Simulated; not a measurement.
**GeH2+ (doublet): correlated methods under varied settings at distance Ge1–H2 = 1.552 Å**

Aim: run GeH2+ (doublet) at one geometry under a spread of methods and options, and see what each costs and gives.

Program: an electronic-structure code, Gaussian basis. Level of theory: the settings change from run to run. These are calculated values, not measurements.

20 further runs of the same task are left out: 2 for a known fault of the program, 15 that didn't finish, 3 set aside as unsound or not needed.

### 1 The system

The geometry derives from a PBE0/def2-TZVP stationary point (not a proven minimum). One bond is set to the value named and the two fragments are kept rigid. No spin-orbit coupling is included. The filled d shell of Ge may be among the frozen orbitals whatever the setting's name suggests; the logs give the count.

3 atoms, charge 1, spin multiplicity 2.

Atoms are counted from 1 here; the program's logs count them from 0.

Bond lengths: Ge1–H2 1.552 Å, Ge1–H3 1.552 Å. Angles: H2–Ge1–H3 120.9°.

As a file:

```xyz
3
GeH2
Ge    0.0000   -0.0207    0.0000
H     0.0000    0.7445   -1.3499
H     0.0000    0.7445    1.3499
```

### 2 MRCISD+Q(relaxed)(5,3)/STO-3G

in.yaml reads:

```yaml
crystal:
  periodic: [false, false, false]
  atoms:
    - {symbol: Ge, position_ang: [0.000000, -0.020660, 0.000000]}
    - {symbol: H, position_ang: [0.000000, 0.744460, -1.349862]}
    - {symbol: H, position_ang: [0.000000, 0.744460, 1.349862]}
basis:
  gaussian: {orbitals: STO-3G}
total_charge: 1
magnetization: {spin_polarized: false, initial_magnetization: 1}
correlation: {method: fic_mrcisd_q_relaxed, electrons: outside_noble_gas, active_space: {window: {electrons: 5, orbitals: 3}}}
accuracy: high
scf: {lower_state_search: light}
```

On the command line:

```console
dft run in.yaml --threads 1 --pin off --events-out ev --progress --plain --max-ram 2393MiB
```

The program printed (excerpt; [...] marks lines left out):

```text
Functional definition: HF
  name "HF"
  cite "Fock, Z. Phys. 61, 126 (1930) doi:10.1007/BF01340294"
  parent pbe
[...]
236 factors; integrals over basis functions are off by at most 6.7e-9 eV
[...]
mean field -55854.77597311 eV, -2052.6251572847 hartree, gradient 1.2e-8 eV, S^2 0.750000; 0 other end points of the search recorded, 0 dependent functions left out
reference -55854.77597311 eV, -2052.6251572847 hartree; 17, 16 occupied and 3, 4 virtual orbitals, 236 factors
state -55854.77597311 eV, -2052.6251572847 hartree
contracted CI cycle   1: correlation 0.00000000 eV, 0.0000000000 hartree, residual 5.73e0 eV
contracted CI cycle   2: correlation -1.02508984 eV, -0.0376713566 hartree, residual 9.53e-1 eV
contracted CI cycle   3: correlation -1.05263593 eV, -0.0386836570 hartree, residual 2.42e-1 eV
contracted CI cycle   4: correlation -1.05517592 eV, -0.0387769999 hartree, residual 8.74e-2 eV
contracted CI cycle   5: correlation -1.05549920 eV, -0.0387888801 hartree, residual 2.33e-2 eV
contracted CI cycle   6: correlation -1.05551941 eV, -0.0387896228 hartree, residual 5.56e-3 eV
contracted CI cycle   7: correlation -1.05552041 eV, -0.0387896596 hartree, residual 8.01e-4 eV
contracted CI cycle   8: correlation -1.05552043 eV, -0.0387896604 hartree, residual 1.93e-4 eV
contracted CI cycle   9: correlation -1.05552043 eV, -0.0387896604 hartree, residual 4.62e-5 eV
contracted CI cycle  10: correlation -1.05552043 eV, -0.0387896604 hartree, residual 9.80e-6 eV
contracted CI cycle  11: correlation -1.05552043 eV, -0.0387896604 hartree, residual 3.43e-6 eV
contracted CI cycle  12: correlation -1.05552043 eV, -0.0387896604 hartree, residual 6.94e-7 eV
state -55854.77597311 eV, -2052.6251572847 hartree; corrected -55855.86983668 eV, -2052.6653560295 hartree
Total energy: -55855.86983668 eV, -2052.6653560295 hartree
```

Wall time 1.5 s (1 thread of AMD EPYC, shared host).

From the report: 2 determinants; active occupations 2.00, 2.00, 1.00.

### 3 HF/aug-cc-pVDZ

in.yaml reads:

```yaml
crystal:
  periodic: [false, false, false]
  atoms:
    - {symbol: Ge, position_ang: [0.000000, -0.020660, 0.000000]}
    - {symbol: H, position_ang: [0.000000, 0.744460, -1.349862]}
    - {symbol: H, position_ang: [0.000000, 0.744460, 1.349862]}
basis:
  gaussian: {orbitals: aug-cc-pVDZ}
total_charge: 1
magnetization: {spin_polarized: true, initial_magnetization: 1}
hamiltonian: {xc: hf}
output: {forces: true, orbitals: {seedname: orbitals}}
```

Launched as before.

The program printed (excerpt; [...] marks lines left out):

```text
Functional definition: HF
  name "HF"
  cite "Fock, Z. Phys. 61, 126 (1930) doi:10.1007/BF01340294"
  parent pbe
[...]
576 factors; integrals over basis functions are off by at most 6.7e-4 eV
[...]
mean field -56495.02561651 eV, -2076.1538977029 hartree, gradient 6.3e-6 eV, S^2 0.757571; 0 other end points of the search recorded, 0 dependent functions left out
[...]
reference -56495.02561651 eV, -2076.1538977029 hartree; 17, 16 occupied and 37, 38 virtual orbitals, 576 factors
Total energy: -56495.02561651 eV, -2076.1538977029 hartree
Atom 0 at     0.000000    -0.020660     0.000000 Å, force    -0.000000     0.262494     0.000000 eV/Å
Atom 1 at     0.000000     0.744460    -1.349862 Å, force     0.000000    -0.131247     0.246467 eV/Å
Atom 2 at     0.000000     0.744460     1.349862 Å, force     0.000000    -0.131247    -0.246467 eV/Å
Dipole moment:    -0.000000     0.047815    -0.000000 e Å
```

It took 3.5 s on 1 thread of AMD EPYC, shared host.

From the report: ⟨S²⟩ of the determinant 0.758 (pure doublet: 0.75).

### 4 NEVPT2(3,8)/aug-cc-pVDZ

in.yaml reads:

```yaml
crystal:
  periodic: [false, false, false]
  atoms:
    - {symbol: Ge, position_ang: [0.000000, -0.020660, 0.000000]}
    - {symbol: H, position_ang: [0.000000, 0.744460, -1.349862]}
    - {symbol: H, position_ang: [0.000000, 0.744460, 1.349862]}
basis:
  gaussian: {orbitals: aug-cc-pVDZ, fitting: {mean_field: def2-universal-jkfit}}
total_charge: 1
magnetization: {spin_polarized: false, initial_magnetization: 1}
correlation: {method: sc_nevpt2, electrons: outside_noble_gas, active_space: {window: {electrons: 3, orbitals: 8}}}
output: {forces: true}
```

Same command.

The program printed (excerpt; [...] marks lines left out):

```text
Functional definition: HF
  name "HF"
  cite "Fock, Z. Phys. 61, 126 (1930) doi:10.1007/BF01340294"
  parent pbe
[...]
302 factors; integrals over basis functions are off by at most 4.0e-1 eV
[...]
mean field -56494.96504911 eV, -2076.1516718921 hartree, gradient 1.3e-6 eV, S^2 0.750000; 0 other end points of the search recorded, 0 dependent functions left out
reference -56494.96504911 eV, -2076.1516718921 hartree; 17, 16 occupied and 37, 38 virtual orbitals, 302 factors
state -56495.95134007 eV, -2076.1879174163 hartree
state -56495.95134007 eV, -2076.1879174163 hartree; corrected -56496.85792992 eV, -2076.2212339788 hartree
[...]
WARN: the results are in doubt because the forces break the atoms' symmetry
Total energy: -56496.85792992 eV, -2076.2212339788 hartree
Atom 0 at     0.000000    -0.020660     0.000000 Å, force     0.000000     0.045768     0.309930 eV/Å
Atom 1 at     0.000000     0.744460    -1.349862 Å, force    -0.000000     0.064953    -0.099019 eV/Å
Atom 2 at     0.000000     0.744460     1.349862 Å, force    -0.000000    -0.110721    -0.210911 eV/Å
Dipole moment:    -0.000000     0.050434    -0.015659 e Å
In doubt: the forces break the atoms' symmetry
```

It took 8.1 s on 1 thread of AMD EPYC, shared host.

From the report: 120 determinants; active occupations 1.95, 1.00, 0.02, 0.01, 0.01, 0.00, 0.00, 0.00. The program marks this result as in doubt; its last lines say why.

### 5 CASCI(11,7)/STO-3G

in.yaml reads:

```yaml
crystal:
  periodic: [false, false, false]
  atoms:
    - {symbol: Ge, position_ang: [0.000000, -0.020660, 0.000000]}
    - {symbol: H, position_ang: [0.000000, 0.744460, -1.349862]}
    - {symbol: H, position_ang: [0.000000, 0.744460, 1.349862]}
basis:
  gaussian: {orbitals: STO-3G}
total_charge: 1
magnetization: {spin_polarized: false, initial_magnetization: 1}
correlation: {active_space: {window: {electrons: 11, orbitals: 7}, fixed_orbitals: true, states: [{multiplicity: 2, weights: [1, 1, 1]}, {multiplicity: 4, weights: [1]}]}}
```

Same command.

The program printed:

```text
Functional definition: HF
  name "HF"
  cite "Fock, Z. Phys. 61, 126 (1930) doi:10.1007/BF01340294"
  parent pbe
  exchange = exact_x
  correlation = 0
227 factors; integrals over basis functions are off by at most 3.6e-8 eV
mean field evaluation 1: about -55854.4014 eV, gradient 5.8e0 eV
mean field evaluation 2: about -55854.4014 eV, gradient 5.8e0 eV
mean field evaluation 4: about -55854.7763 eV, gradient 2.1e-1 eV
mean field evaluation 8: about -55854.7760 eV, gradient 2.1e-6 eV
mean field -55854.77597307 eV, -2052.6251572834 hartree, gradient 3.6e-6 eV, S^2 0.750000; 0 other end points of the search recorded, 0 dependent functions left out
reference -55854.77597307 eV, -2052.6251572834 hartree; 17, 16 occupied and 3, 4 virtual orbitals, 227 factors
state -55854.92721859 eV, -2052.6307154537 hartree
state -55852.59211567 eV, -2052.5449020041 hartree
state -55848.56802576 eV, -2052.3970194275 hartree
state -55849.46786842 eV, -2052.4300880354 hartree
Total energy: -55851.38880711 eV, -2052.5006812302 hartree
```

It took 0.63 s on 1 thread of AMD EPYC, shared host.

From the report: 36 determinants; active occupations (of the averaged states) 2.00, 2.00, 2.00, 1.98, 1.50, 0.99, 0.53.

### 6 CCSD(T) on UHF/def2-mTZVP

in.yaml reads:

```yaml
crystal:
  periodic: [false, false, false]
  atoms:
    - {symbol: Ge, position_ang: [0.000000, -0.020660, 0.000000]}
    - {symbol: H, position_ang: [0.000000, 0.744460, -1.349862]}
    - {symbol: H, position_ang: [0.000000, 0.744460, 1.349862]}
basis:
  gaussian: {orbitals: def2-mTZVP}
total_charge: 1
magnetization: {spin_polarized: true, initial_magnetization: 1}
hamiltonian: {pseudopotentials: {relativity: scalar}}
correlation: {method: ccsd_t, electrons: valence}
accuracy: high
```

Same command.

The program printed (excerpt; [...] marks lines left out):

```text
Functional definition: HF
  name "HF"
  cite "Fock, Z. Phys. 61, 126 (1930) doi:10.1007/BF01340294"
  parent pbe
[...]
688 factors; integrals over basis functions are off by at most 4.2e-9 eV
[...]
mean field -56962.81248255 eV, -2093.3447479528 hartree, gradient 2.9e-8 eV, S^2 0.757360; 1 other end points of the search recorded, 0 dependent functions left out
determinant -56962.81248255 eV, -2093.3447479528 hartree, with singles and doubles -56967.82383505 eV, -2093.5289117603 hartree
determinant -56960.60303393 eV, -2093.2635522135 hartree, with singles and doubles -56965.93135904 eV, -2093.4593645494 hartree
9 core orbitals not correlated: weight in the atoms' cores, before any rotation towards them, 1.000 or more for the frozen orbitals, at most 0.000 for the correlated occupied ones
reference -56962.81248255 eV, -2093.3447479528 hartree; 8, 7 occupied and 25, 26 virtual orbitals, 688 factors
second order -4.69494573 eV of doubles, -0.00000000 eV of singles
cycle   1  -5.01107792 eV  change    2.7e-4 eV  update   4.0e-4
[...]
cycle  14  -5.01123225 eV  change  -6.2e-10 eV  update   1.3e-9
perturbative correction -0.14744203 eV, -0.0054183947 hartree
Total energy: -56967.97115684 eV, -2093.5343257361 hartree
Relativity: scalar
```

Wall time 11 s (1 thread of AMD EPYC, shared host).

From the report: ⟨S²⟩ of the determinant 0.757 (pure doublet: 0.75); correlation -5.1587 eV; T1 0.012; largest double amplitude 0.05.

### 7 CCSDT(Q)/B/STO-3G

in.yaml reads:

```yaml
crystal:
  periodic: [false, false, false]
  atoms:
    - {symbol: Ge, position_ang: [0.000000, -0.020660, 0.000000]}
    - {symbol: H, position_ang: [0.000000, 0.744460, -1.349862]}
    - {symbol: H, position_ang: [0.000000, 0.744460, 1.349862]}
basis:
  gaussian: {orbitals: STO-3G}
total_charge: 1
magnetization: {spin_polarized: false, initial_magnetization: 1}
hamiltonian: {xc: {name: B3LYP}}
correlation: {method: ccsdt_q_b, electrons: outside_noble_gas}
```

Same command.

The program printed (excerpt; [...] marks lines left out):

```text
Functional definition: B3LYP
  name "B3LYP"
  cite "Stephens, Devlin, Chabalowski & Frisch, J. Phys. Chem. 98, 11623 (1994) doi:10.1021/j100096a001"
  cite "Becke, Phys. Rev. A 38, 3098 (1988) doi:10.1103/PhysRevA.38.3098"
  cite "Lee, Yang & Parr, Phys. Rev. B 37, 785 (1988) doi:10.1103/PhysRevB.37.785"
  cite "Vosko, Wilk & Nusair, Can. J. Phys. 58, 1200 (1980) doi:10.1139/p80-159"
[...]
227 factors; integrals over basis functions are off by at most 3.6e-8 eV
[...]
mean field -55888.95245021 eV, -2053.8811196526 hartree, gradient 2.3e-6 eV, S^2 0.750000; 0 other end points of the search recorded, 0 dependent functions left out
14 core orbitals not correlated: weight in the atoms' cores, before any rotation towards them, 0.937 or more for the frozen orbitals, at most 0.006 for the correlated occupied ones
reference -55854.04375329 eV, -2052.5982487029 hartree; 3, 2 occupied and 3, 4 virtual orbitals, 227 factors
second order -0.66856160 eV of doubles, -0.06717429 eV of singles
cycle   1  -0.97607154 eV  change   -2.4e-1 eV  update   4.6e-2
[...]
cycle  11  -1.13842827 eV  change    7.4e-8 eV  update   1.3e-7
perturbative correction -0.00017581 eV, -0.0000064609 hartree
Total energy: -55855.18235738 eV, -2052.6400916312 hartree
```

Run time: 4.7 s. Hardware: 1 thread of AMD EPYC, shared host.

From the report: correlation -1.1386 eV; T1 0.022; largest double amplitude 0.07. The orbitals are Kohn-Sham ones, so correlation energy and T1 don't compare with those on Hartree-Fock orbitals.

### 8 CASSCF(3,9)/6-31G

Edit in.yaml of step 7 so:

```diff
@@ -7,6 +7,5 @@
 basis:
-  gaussian: {orbitals: STO-3G}
+  gaussian: {orbitals: 6-31G}
 total_charge: 1
 magnetization: {spin_polarized: false, initial_magnetization: 1}
-hamiltonian: {xc: {name: B3LYP}}
-correlation: {method: ccsdt_q_b, electrons: outside_noble_gas}
+correlation: {active_space: {window: {electrons: 3, orbitals: 9}}}
```

Launched as before.

The program printed:

```text
Functional definition: HF
  name "HF"
  cite "Fock, Z. Phys. 61, 126 (1930) doi:10.1007/BF01340294"
  parent pbe
  exchange = exact_x
  correlation = 0
314 factors; integrals over basis functions are off by at most 5.9e-4 eV
mean field evaluation 1: about -56485.9985 eV, gradient 6.3e0 eV
mean field evaluation 2: about -56486.0159 eV, gradient 6.4e0 eV
mean field evaluation 4: about -56486.3472 eV, gradient 6.0e-1 eV
mean field evaluation 8: about -56486.3496 eV, gradient 2.9e-2 eV
mean field -56486.34964759 eV, -2075.8350617261 hartree, gradient 9.9e-7 eV, S^2 0.750000; 0 other end points of the search recorded, 0 dependent functions left out
reference -56486.34964759 eV, -2075.8350617261 hartree; 17, 16 occupied and 16, 17 virtual orbitals, 314 factors
state -56486.99358631 eV, -2075.8587260376 hartree
Total energy: -56486.99358631 eV, -2075.8587260376 hartree
```

Run time: 18 s. Hardware: 1 thread of AMD EPYC, shared host.

From the report: 324 determinants; active occupations 1.96, 1.00, 0.03, 0.01, 0.00, 0.00, 0.00, 0.00, 0.00.

### 9 CISD/aug-cc-pVDZ

Edit in.yaml of step 8 so:

```diff
@@ -7,5 +7,7 @@
 basis:
-  gaussian: {orbitals: 6-31G}
+  gaussian: {orbitals: aug-cc-pVDZ}
 total_charge: 1
 magnetization: {spin_polarized: false, initial_magnetization: 1}
-correlation: {active_space: {window: {electrons: 3, orbitals: 9}}}
+correlation: {active_space: {ras: {orbitals: [2, 1, 37], electrons: 5, max_holes: 2, max_particles: 2}, fixed_orbitals: true}}
+accuracy: high
+output: {forces: true}
```

Launched as before.

The program printed (excerpt; [...] marks lines left out):

```text
Functional definition: HF
  name "HF"
  cite "Fock, Z. Phys. 61, 126 (1930) doi:10.1007/BF01340294"
  parent pbe
[...]
1012 factors; integrals over basis functions are off by at most 4.4e-9 eV
[...]
mean field -56494.96598588 eV, -2076.1517063176 hartree, gradient 1.3e-8 eV, S^2 0.750000; 0 other end points of the search recorded, 0 dependent functions left out
reference -56494.96598588 eV, -2076.1517063176 hartree; 17, 16 occupied and 37, 38 virtual orbitals, 1012 factors
state -56497.19273887 eV, -2076.2335379810 hartree
[...]
Total energy: -56497.19273887 eV, -2076.2335379810 hartree
Atom 0 at     0.000000    -0.020660     0.000000 Å, force     0.000000    -0.022921     0.000000 eV/Å
Atom 1 at     0.000000     0.744460    -1.349862 Å, force    -0.000000     0.011460    -0.017187 eV/Å
Atom 2 at     0.000000     0.744460     1.349862 Å, force     0.000000     0.011460     0.017187 eV/Å
Dipole moment:    -0.000000     0.051513    -0.000000 e Å
```

Wall time 13 s (1 thread of AMD EPYC, shared host).

From the report: 4,461 determinants.

### 10 CISD/STO-3G

in.yaml reads:

```yaml
crystal:
  periodic: [false, false, false]
  atoms:
    - {symbol: Ge, position_ang: [0.000000, -0.020660, 0.000000]}
    - {symbol: H, position_ang: [0.000000, 0.744460, -1.349862]}
    - {symbol: H, position_ang: [0.000000, 0.744460, 1.349862]}
basis:
  gaussian: {orbitals: STO-3G}
total_charge: 1
magnetization: {spin_polarized: false, initial_magnetization: 1}
correlation: {active_space: {ras: {orbitals: [7, 1, 3], electrons: 15, max_holes: 2, max_particles: 2}, fixed_orbitals: true}}
accuracy: high
```

Same command.

The program printed:

```text
Functional definition: HF
  name "HF"
  cite "Fock, Z. Phys. 61, 126 (1930) doi:10.1007/BF01340294"
  parent pbe
  exchange = exact_x
  correlation = 0
236 factors; integrals over basis functions are off by at most 6.7e-9 eV
mean field evaluation 1: about -55854.3949 eV, gradient 5.8e0 eV
mean field evaluation 2: about -55854.4023 eV, gradient 5.8e0 eV
mean field evaluation 4: about -55854.7768 eV, gradient 2.1e-1 eV
mean field evaluation 8: about -55854.7760 eV, gradient 2.0e-5 eV
mean field -55854.77597311 eV, -2052.6251572847 hartree, gradient 1.2e-8 eV, S^2 0.750000; 0 other end points of the search recorded, 0 dependent functions left out
reference -55854.77597311 eV, -2052.6251572847 hartree; 17, 16 occupied and 3, 4 virtual orbitals, 236 factors
state -55855.87657656 eV, -2052.6656037157 hartree
Total energy: -55855.87657656 eV, -2052.6656037157 hartree
```

Wall time 0.71 s (1 thread of AMD EPYC, shared host).

From the report: 326 determinants.

### 11 The runs in one table

Where basis and cores are those of an earlier FCI/aug-cc-pVDZ run (-56497.2966 eV), and the state is the same kind, the miss against it is given. † marks a result that the program doubts.

```csv
level,correlated,functions,energy (eV),from FCI (meV),time
"MRCISD+Q(relaxed)(5,3)/STO-3G",outside noble gas,20,-55855.8698,,1.5 s
HF/aug-cc-pVDZ,,54,-56495.0256,2271.0,3.5 s
"NEVPT2(3,8)/aug-cc-pVDZ †",outside noble gas,54,-56496.8579,438.6,8.1 s
"CASCI(11,7)/STO-3G (mean of several states)",,20,-55851.3888,,0.63 s
CCSD(T) on UHF/def2-mTZVP (relativity set),valence,42,-56967.9712,,11 s
CCSDT(Q)/B/STO-3G (on B3LYP orbitals),outside noble gas,20,-55855.1824,,4.7 s
"CASSCF(3,9)/6-31G",,33,-56486.9936,,18 s
CISD/aug-cc-pVDZ,outside noble gas,54,-56497.1927,103.8,13 s
CISD/STO-3G,valence,20,-55855.8766,,0.71 s
```

### 12 What came out

```
quantity                                                value
    runs                                                    9
quickest  CASCI(11,7)/STO-3G (mean of several states), 0.63 s
 slowest                              CASSCF(3,9)/6-31G, 18 s
```

What this shows: Total energies in different bases, with other cores or another treatment of relativity can't be set against each other. CASSCF(3,9)/6-31G took 28 times as long as CASCI(11,7)/STO-3G (mean of several states); the jobs differ in more than the method. Among the correlated runs with a miss given, it spans +104 to +439 meV. Hartree-Fock, CASSCF and CASCI lack dynamic correlation by design.
